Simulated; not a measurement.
# Cd: stress in a strained cell

Aim: deform Cd (zz strain of +3 %) and compute stress, forces and field gradients with LAPW, PAW and all-electron datasets made for the crystal.

Method: DFT PBEsol, scalar-relativistic.

### 1 Starting point

It takes space group P6_3/mmc (No. 194, hexagonal). Conventional cell: a = 2.979 Å, b = 2.979 Å, c = 5.618 Å, α = 90.00°, β = 90.00°, γ = 120.00°. Around Cd (site symmetry -6m2) lie 12 Cd at 2.98 to 3.29 Å.

Structure file:

```
Cd
1.0
     2.97887    0.00000    0.00000
    -1.48944    2.57978    0.00000
     0.00000    0.00000    5.61765
Cd
2
Cartesian
  0.0000 1.7199 1.4044
  1.4894 0.8599 4.2132
```

Atoms are numbered in the order of the input: Cd1, Cd2.

### 2 The deformed structure

Space group P6_3/mmc before, P6_3/mmc after.

### 3 All-electron LAPW

Input file input.yaml:

```yaml
crystal:
  lattice:
    - [2.9788725081, 0.0, 0.0]
    - [-1.489436254, 2.5797792666, 0.0]
    - [0.0, 0.0, 5.7861795]
  atoms:
    - { symbol: Cd, position: [0.3333333333, 0.6666666667, 0.25] }
    - { symbol: Cd, position: [0.6666666667, 0.3333333333, 0.75] }
kpoints:
  mp_grid: { grid: [14, 14, 7] }
  band_path:
    path:
      - [0.0, 0.0, 0.0]
      - [0.5, 0.0, 0.0]
      - [0.3333333333, 0.3333333333, 0.0]
      - [0.0, 0.0, 0.0]
      - [0.0, 0.0, 0.5]
      - [0.5, 0.0, 0.5]
      - [0.3333333333, 0.3333333333, 0.5]
      - [0.0, 0.0, 0.5]
      - [0.5, 0.0, 0.5]
    npoints: 5
scf:
  occupations: { method: fermi_dirac, width: 0.05 }
hamiltonian:
  xc: pbesol
  pseudopotentials: { kind: all_electron, lapw: { basis_error: 0.00025 } }
output:
  forces: true
  stress: true
  eigenvalues: true
```

Command:

```
dft run input.yaml --threads 1 --pin off --max-ram 3072MiB --backend cpu --events-out ev --progress --plain --runs-dir out
```

Output, cut to the lines that bear on the results:

```text
LAPW: plane waves up to 8.233 Å⁻¹, error target 2.5e-4 eV per atom; small_component_spin mean_spin; Cd in spheres of 1.489 Å, 20 of its electrons in bands, Dirac shells []
[...]
Pseudopotentials: kind: all_electron
Pseudopotential: Cd, LAPW, valence charge 20, Koelling and Harmon's equation, gaussian nucleus
Functional definition: PBEsol
[...]
Crystal: 2 atoms, lattice volume = 44.466 Å³
Basis set: ecut = 258.26545649484757 eV, 411 PW (Γ), exchange–correlation at level 2
Bands: 24, of which v1, the nominal top of the filled ones, is band 20 counted from 1 (19 counted from 0)
Symmetry: 24 space group operations
Space group: P63/mmc (ITA 194), of the structure as read, at distance tolerance 3.5e-5 Å
k-points: 96 of 1372
[...]
SCF iter   1: F=—  HF=-304330.236740 eV  |F-HF|=—  |Δ(HF+E_count)|=         —  Δρ=1.43e-2  dr2=7.14e-2  ethr=1.78e-4  ⟨swp⟩=3.0  Hψ=15662  notcnv=0
[...]
SCF iter   8: F=-304330.100948 eV  HF=-304330.100948 eV  |F-HF|=1.12e-8  |Δ(HF+E_count)|=   1.58e-7  Δρ=8.78e-6  dr2=3.84e-8  ethr=2.17e-9  ⟨swp⟩=2.0  Hψ=6647  notcnv=0
[...]
NSCF: frozen V_eff on 41 k-points
SCF converged after 8 iterations
Free energy (F): -304330.100948 eV
[...]
E sigma→0 (E₀):  -304330.097376 eV
Entropy (-TS):   -0.007144 eV (-3.572 meV/atom)
Fermi energy:    15.114279 eV
[...]
--- Forces (eV/Å), atoms counted from 1 ---
  atom   1  Cd     0.00000000    -0.00000000     0.00000000
  atom   2  Cd    -0.00000000     0.00000000    -0.00000000
[...]
--- Stress (GPa, compression-positive) ---
       -2.314883       0.000000       0.000000
        0.000000      -2.314883       0.000000
        0.000000       0.000000      -2.624945
  P = ⅓ Tr σ = -2.4182 GPa (-24.182 kbar)
--- Band table (eV; the first three rows and the last of 96) ---
  k-point 0: bands = ["-87.8289", "-87.8282", "-48.9193", "-48.9048", "-48.8805", "-48.8805", "-48.8791", "-48.8791", "5.3136", "5.5278", "5.9384", "5.9384", "5.9797", "5.9797", "6.4105", "6.4894", "6.4894", "6.6939", "6.6939", "11.7225", "12.0494", "24.5118", "28.9010", "28.9694"]
[...]
```

It took 13 s on 1 thread of Intel Xeon 6975P-C (Granite Rapids), shared host; peak memory 0.49 GiB.

This run gives: pressure -2.42 GPa; no gap.

### 4 Frozen-core PAW

Input file input.yaml:

```yaml
crystal:
  lattice:
    - [2.9788725081, 0.0, 0.0]
    - [-1.489436254, 2.5797792666, 0.0]
    - [0.0, 0.0, 5.7861795]
  atoms:
    - { symbol: Cd, position: [0.3333333333, 0.6666666667, 0.25] }
    - { symbol: Cd, position: [0.6666666667, 0.3333333333, 0.75] }
kpoints:
  mp_grid: { grid: [14, 14, 7] }
scf:
  occupations: { method: fermi_dirac, width: 0.05 }
hamiltonian:
  xc: pbesol
  pseudopotentials: { kind: paw }
output:
  forces: true
  stress: true
  eigenvalues: true
  efg: { contact_densities: true }
  write_density: true
  write_potential: true
  elf: true
  volumetric_format: npy
```

Command:

```
dft run input.yaml --threads 1 --pin off --max-ram 3072MiB --backend cpu --events-out ev --progress --plain --runs-dir out
```

Output, cut to the lines that bear on the results:

```text
Cd: output.efg is read without spin–orbit coupling, which moves field gradients at and beside such atoms by some per cent and up to a factor of two; PAW files take it under magnetization.noncollinear and magnetization.spin_orbit
[...]
Pseudopotentials: kind: paw
Pseudopotential: Cd, paw, valence charge 20, recommended cutoff 420 eV (normal)
Functional definition: PBEsol
[...]
Crystal: 2 atoms, lattice volume = 44.466 Å³
Basis set: ecut = 420 eV, 835 PW (Γ), exchange–correlation on 40×40×80 points (8 copies of the dense FFT grid, shifted against one another)
Bands: 24, of which v1, the nominal top of the filled ones, is band 20 counted from 1 (19 counted from 0)
Symmetry: 24 space group operations
Space group: P63/mmc (ITA 194), of the structure as read, at distance tolerance 3.5e-5 Å
k-points: 96 of 1372
[...]
Free energy (F): -16368.091450 eV
[...]
E sigma→0 (E₀):  -16368.087876 eV
Entropy (-TS):   -0.007147 eV (-3.573 meV/atom)
Fermi energy:    14.009041 eV
[...]
--- Forces (eV/Å), atoms counted from 1 ---
  atom   1  Cd     0.00000000    -0.00000000     0.00000000
  atom   2  Cd    -0.00000000     0.00000000    -0.00000000
[...]
--- Stress (GPa, compression-positive) ---
       -2.307472       0.000000       0.000000
        0.000000      -2.307472       0.000000
        0.000000       0.000000      -2.620315
  P = ⅓ Tr σ = -2.4118 GPa (-24.118 kbar)
--- PAW observables at the nuclei: V_zz in 10²¹ V/m², potentials from the cell's mean, atoms counted from 1 ---
  atom   1  Cd V_zz =    +8.751840   η = 0.0000   by run symmetry: allowed
            electrostatic potential = -7709.571115 V   contact ρ = 1034418.366501 e/Å³
  atom   2  Cd V_zz =    +8.751840   η = 0.0000   by run symmetry: allowed
            electrostatic potential = -7709.571115 V   contact ρ = 1034418.366501 e/Å³
--- Band table (eV; the first three rows and the last of 96) ---
[... band rows left out ...]
[...]
```

It took 3.1 s on 1 thread of Intel Xeon 6975P-C (Granite Rapids), shared host; peak memory 0.44 GiB.

Read from it: pressure -2.41 GPa; no gap; Vzz Cd1 8.75 (η = 0.00) (10²¹ V/m²).

Density in a lattice plane of the grid's cell (edges 2.98 and 5.79 Å, at 0.333 of the third edge), which holds Cd.

Values in e/Å³, 12 rows by 6 columns:
```
 0.15  0.10  0.15  0.44  0.84  0.43
 0.37  0.17  0.37  3.79 10.22  3.78
 0.61  0.21  0.61  9.51 25.73  9.48
 0.37  0.16  0.37  3.82 10.27  3.81
 0.15  0.10  0.15  0.40  0.72  0.40
 0.09  0.09  0.09  0.11  0.13  0.11
 0.15  0.18  0.15  0.11  0.10  0.11
 0.37  0.62  0.37  0.18  0.13  0.18
 0.61  1.20  0.61  0.22  0.16  0.22
 0.37  0.62  0.37  0.18  0.14  0.18
 0.15  0.18  0.15  0.11  0.10  0.11
 0.09  0.09  0.09  0.11  0.13  0.11
```
Columns run along the first of these edges and rows up along the second, over one cell in 6 and 12 even steps from the bottom left corner. Atoms in the plane (fractional): Cd at (0.67, 0.75).

ELF in the same plane.

Ten even steps from ' ' (0.16) to '@' (0.91):
```
                        
            ..::::::..  
    ..    ..--======--..
    ..    ::==##%%##==::
..      ..--++%%@@%%++--
    ..    ::==##%%**==::
    ..    ..--======--..
            ..::::::..  
                        
                        
                        
            ..........  
            ....::....  
  ......    ....::..    
....::....    ..::..    
  ......      ..::..    
            ....::....  
            ..........  
                        
                        
```
Columns run along the first of these edges and rows up along the second, over one cell in 12 and 20 even steps from the bottom left corner. Atoms in the plane (fractional): Cd at (0.67, 0.75).

Both are smooth fields of the valence electrons: close to the nuclei they are not physical.

### 5 All-electron PAW on datasets made for the crystal

Edit input.yaml of step 4 so:

```diff
@@ -14,3 +14,3 @@
   xc: pbesol
-  pseudopotentials: { kind: paw }
+  pseudopotentials: { kind: all_electron, datasets: crystal }
 output:
@@ -20,5 +20 @@
   efg: { contact_densities: true }
-  write_density: true
-  write_potential: true
-  elf: true
-  volumetric_format: npy
```

Command:

```
dft run input.yaml --threads 1 --pin off --max-ram 3072MiB --backend cpu --events-out ev --progress --plain --runs-dir out
```

Output, cut to the lines that bear on the results:

```text
[...]
band count auto-derived: 17 (N_el = 24.0; filled up to band 12; 16 by the electrons, moments and atoms)
Cd: output.efg is read without spin–orbit coupling, which moves field gradients at and beside such atoms by some per cent and up to a factor of two; PAW files take it under magnetization.noncollinear and magnetization.spin_orbit
[...]
Pseudopotentials: kind: all_electron
Pseudopotential: Cd, paw, valence charge 12, recommended cutoff 260 eV (normal), Koelling and Harmon's equation, gaussian nucleus
Functional definition: PBEsol
[...]
Crystal: 2 atoms, lattice volume = 44.466 Å³
Basis set: ecut = 260 eV, 411 PW (Γ), exchange–correlation on 32×32×64 points (8 copies of the dense FFT grid, shifted against one another)
Bands: 17, of which v1, the nominal top of the filled ones, is band 12 counted from 1 (11 counted from 0)
Symmetry: 24 space group operations
[...]
--- Forces (eV/Å), atoms counted from 1 ---
  atom   1  Cd    -0.00000000    -0.00000000     0.00000000
  atom   2  Cd     0.00000000     0.00000000    -0.00000000
[...]
--- Stress (GPa, compression-positive) ---
       -2.313922       0.000000       0.000000
        0.000000      -2.313922       0.000000
        0.000000       0.000000      -2.625472
  P = ⅓ Tr σ = -2.4178 GPa (-24.178 kbar)
--- PAW observables at the nuclei: V_zz in 10²¹ V/m², potentials from the cell's mean, atoms counted from 1 ---
  atom   1  Cd V_zz =    +8.958519   η = 0.0000   by run symmetry: allowed
            electrostatic potential = -7707.639216 V   contact ρ = 1034388.526977 e/Å³
  atom   2  Cd V_zz =    +8.958519   η = 0.0000   by run symmetry: allowed
            electrostatic potential = -7707.639216 V   contact ρ = 1034388.526977 e/Å³
--- Band table (eV; the first three rows and the last of 96) ---
  k-point 0: bands = ["5.3139", "5.5281", "5.9386", "5.9386", "5.9799", "5.9799", "6.4105", "6.4897", "6.4897", "6.6942", "6.6942", "11.7225", "12.0494", "24.5118", "28.9009"]
[...]
```

Wall time 5.4 s (1 thread of Intel Xeon 6975P-C (Granite Rapids), shared host); peak memory 0.45 GiB.

In short: pressure -2.42 GPa; no gap; Vzz Cd1 8.96 (η = 0.00) (10²¹ V/m²).

### 6 Side by side

Stress (GPa, compression positive):

| method | xx | yy | zz | yz | xz | xy |
| --- | --- | --- | --- | --- | --- | --- |
| LAPW | -2.31 | -2.31 | -2.62 | 0.00 | 0.00 | 0.00 |
| PAW | -2.31 | -2.31 | -2.62 | 0.00 | 0.00 | 0.00 |
| crystal datasets | -2.31 | -2.31 | -2.63 | 0.00 | 0.00 | 0.00 |

| method | pressure (GPa) | Vzz Cd1 (10²¹ V/m²) | SCF cycles, all passes |
| --- | --- | --- | --- |
| LAPW | -2.42 | – | 8 |
| PAW | -2.41 | 8.75 | 6 |
| crystal datasets | -2.42 | 8.96 | 8 |

### 7 Results

| quantity | value |
| --- | --- |
| pressure | LAPW -2.42, PAW -2.41, crystal datasets -2.42 GPa |
| largest shear or deviatoric stress (LAPW) | 0.21 GPa |

What this shows: The largest part of the stress beyond the pressure is 0.21 GPa in size, in the zz component; the atoms are carried along and not relaxed. No run of the undeformed cell stands beside it, so the pressure holds what the given cell had before the change. PAW: stress within 0.01 GPa of LAPW. Crystal datasets: stress within 0.01 GPa of LAPW.
